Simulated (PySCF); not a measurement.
# CaO (Calcium monoxide) at SVWN5/def2-TZVPP

What is the vertical ionisation energy of CaO (Calcium monoxide) at SVWN5/def2-TZVPP? 

The results are computed with PySCF 2.14.0.

5 further runs of the same task are left out: 5 set aside as unsound or not needed. Runs told in other sessions of the task aren't counted.

## (1) Starting point

The species is CaO (2 atoms), meant as a singlet with charge 0. SMILES: `[O]=[Ca]`. Geometry: a GFN2-xTB relaxation, a rough one for these elements and not checked as a minimum.

Bond lengths: O1–Ca2 1.846 Å.

## (2) The energy at SVWN5/def2-TZVPP

The input, run.py:

```python
from pyscf import gto, dft

mol = gto.M(
    atom='''
O      0.000000     0.000000     0.000000
Ca     0.000000     0.000000     3.487830
''',
    max_memory=1860,
    spin=0,
    basis='def2-tzvpp',
    verbose=4,
    unit='bohr',
    charge=0,
)

ks = dft.RKS(mol)
ks.xc = 'svwn'
ks.grids.level = 5
ks.conv_tol = 1e-10
ks.kernel()
if not ks.converged:
    ks = ks.newton().run(ks.mo_coeff, ks.mo_occ)

e_tot = ks.e_tot
print(f'total energy: {e_tot:.8f} hartree')
```

The run is started by

```
$ OMP_NUM_THREADS=1 python run.py
```

The log of the run:

```text
PySCF version 2.14.0

[INPUT] num. atoms = 2
[INPUT] num. electrons = 28
[INPUT] charge = 0
[INPUT] spin (= nelec alpha-beta = 2S) = 0
[INPUT] symmetry False subgroup None
[INPUT] Mole.unit = bohr
[INPUT] Symbol           X                Y                Z      unit          X                Y                Z       unit  Magmom
[INPUT]  1 O      0.000000000000   0.000000000000   0.000000000000 AA    0.000000000000   0.000000000000   0.000000000000 Bohr   0.0
[INPUT]  2 Ca     0.000000000000   0.000000000000   1.845680151563 AA    0.000000000000   0.000000000000   3.487830000000 Bohr   0.0

nuclear repulsion = 45.8737954544803
number of shells = 25
number of NR pGTOs = 119
number of NR cGTOs = 67
basis = def2-tzvpp
ecp = {}

******** <class 'pyscf.dft.rks.RKS'> ********
method = RKS
initial guess = minao
damping factor = 0
level_shift factor = 0
DIIS = <class 'pyscf.scf.diis.CDIIS'>
diis_start_cycle = 1
diis_space = 8
diis_damp = 0
SCF conv_tol = 1e-10
SCF conv_tol_grad = None
SCF max_cycles = 50
direct_scf = True
direct_scf_tol = 1e-13
XC library pyscf.dft.libxc version 7.0.0
    S. Lehtola, C. Steigemann, M. J.T. Oliveira, and M. A.L. Marques.,  SoftwareX 7, 1–5 (2018)
XC functionals = svwn
    P. A. M. Dirac.,  Math. Proc. Cambridge Philos. Soc. 26, 376 (1930)
    F. Bloch.,  Z. Phys. 57, 545 (1929)
    S. H. Vosko, L. Wilk, and M. Nusair.,  Can. J. Phys. 58, 1200 (1980)
radial grids:
    Treutler-Ahlrichs [JCP 102, 346 (1995); DOI:10.1063/1.469408] (M4) radial grids

becke partition: Becke, JCP 88, 2547 (1988); DOI:10.1063/1.454033
pruning grids: <function nwchem_prune>
grids dens level: 5
symmetrized grids: False
atomic radii adjust function: <function treutler_atomic_radii_adjust>
small_rho_cutoff = 0
Set gradient conv threshold to 1e-05
Initial guess from minao.
tot grids = 87720
init E= -750.368934551606
  HOMO = -0.429765772005938  LUMO = -0.136819998163986  gap/eV = 7.97146
cycle= 1 E= -749.985515086607  delta_E= 0.383  |g|= 1.44  |ddm|= 2.03
  HOMO = -0.0404540412849179  LUMO = -0.0258677722854408  gap/eV = 0.39691
cycle= 2 E= -741.102375634953  delta_E= 8.88  |g|= 3.69  |ddm|= 3.35
  HOMO = -0.234896056601846  LUMO = -0.0678753724701622  gap/eV = 4.54486
cycle= 3 E= -750.360079837874  delta_E= -9.26  |g|= 0.514  |ddm|= 3.29
  HOMO = -0.132885635114634  LUMO = -0.0993343524155806  gap/eV = 0.91298
cycle= 4 E= -750.333663541864  delta_E= 0.0264  |g|= 0.748  |ddm|= 1.04
  HOMO = -0.124649503307611  LUMO = -0.0837428513607228  gap/eV = 1.11313
cycle= 5 E= -750.448477247348  delta_E= -0.115  |g|= 0.224  |ddm|= 0.37
  HOMO = -0.147366355956703  LUMO = -0.0945442255310454  gap/eV = 1.43736
cycle= 6 E= -750.458965201982  delta_E= -0.0105  |g|= 0.0778  |ddm|= 0.212
  HOMO = -0.145654364425294  LUMO = -0.0944263231009259  gap/eV = 1.39399
cycle= 7 E= -750.460328238976  delta_E= -0.00136  |g|= 0.0156  |ddm|= 0.066
  HOMO = -0.145788992283416  LUMO = -0.0943547349047975  gap/eV = 1.39960
cycle= 8 E= -750.460359627387  delta_E= -3.14e-05  |g|= 0.011  |ddm|= 0.00669
  HOMO = -0.146572738272816  LUMO = -0.094533670760363  gap/eV = 1.41606
cycle= 9 E= -750.460387121482  delta_E= -2.75e-05  |g|= 0.000508  |ddm|= 0.00847
  HOMO = -0.146576261945321  LUMO = -0.0945409068938474  gap/eV = 1.41595
cycle= 10 E= -750.460387162848  delta_E= -4.14e-08  |g|= 0.000176  |ddm|= 0.000429
  HOMO = -0.146560578294057  LUMO = -0.0945261282740404  gap/eV = 1.41593
cycle= 11 E= -750.460387167785  delta_E= -4.94e-09  |g|= 6.68e-05  |ddm|= 7.98e-05
  HOMO = -0.146553550822691  LUMO = -0.0945234902586947  gap/eV = 1.41581
cycle= 12 E= -750.46038716892  delta_E= -1.13e-09  |g|= 6.78e-06  |ddm|= 5.89e-05
  HOMO = -0.146552989623324  LUMO = -0.094523450137082  gap/eV = 1.41580
cycle= 13 E= -750.460387168933  delta_E= -1.27e-11  |g|= 1.43e-06  |ddm|= 8.13e-06
  HOMO = -0.146553654821609  LUMO = -0.0945235415715615  gap/eV = 1.41581
Extra cycle  E= -750.460387168914  delta_E= 1.91e-11  |g|= 9.47e-06  |ddm|= 8.09e-06
converged SCF energy = -750.460387168914
total energy: -750.46038717 hartree
```

It took 6.6 s on 1 thread of Arm Neoverse V1, shared host; peak memory 0.2 GiB.

## (3) The doublet cation at the same level

The input, input.py:

```python
from pyscf import gto, dft

mol = gto.M(
    atom='''
O      0.000000     0.000000     0.000000
Ca     0.000000     0.000000     3.487830
''',
    verbose=3,
    unit='bohr',
    spin=1,
    charge=1,
    max_memory=1860,
    basis='def2-tzvpp',
)

mf = dft.UKS(mol, xc='svwn')
mf.conv_tol = 1e-10
mf.grids.level = 5
mf.kernel()
if not mf.converged:
    mf = mf.newton().run(mf.mo_coeff, mf.mo_occ)

e_final = mf.e_tot
print('E = %.10f Eh' % e_final)
```

The run is started by

```
$ OMP_NUM_THREADS=1 python input.py
```

The log of the run:

```text
converged SCF energy = -750.17603677488  <S^2> = 0.75505345  2S+1 = 2.0050471
E = -750.1760367749 Eh
```

Wall time 5.7 s (1 thread of Arm Neoverse V1, shared host); peak memory 0.2 GiB.

## (4) Results

At SVWN5/def2-TZVPP:

```
                                          quantity          value
                         singlet CaO: total energy  -750.46039 Eh
                        singlet CaO: dipole moment         7.97 D
                          singlet CaO: HOMO energy       -3.99 eV
                          singlet CaO: LUMO energy       -2.57 eV
                        singlet CaO: HOMO–LUMO gap        1.42 eV
                      doublet cation: total energy  -750.17604 Eh
doublet cation: HOMO energy (highest over α and β)      -12.27 eV
 doublet cation: LUMO energy (lowest over α and β)      -12.05 eV
                              doublet cation: ⟨S²⟩          0.755
vertical ionisation energy (to the doublet cation)       7.738 eV
```

**Reading.** Removing an electron at fixed nuclei costs 7.74 eV (747 kJ/mol). The negative HOMO energy of the first species, 3.99 eV, lies 3.75 eV below that difference.
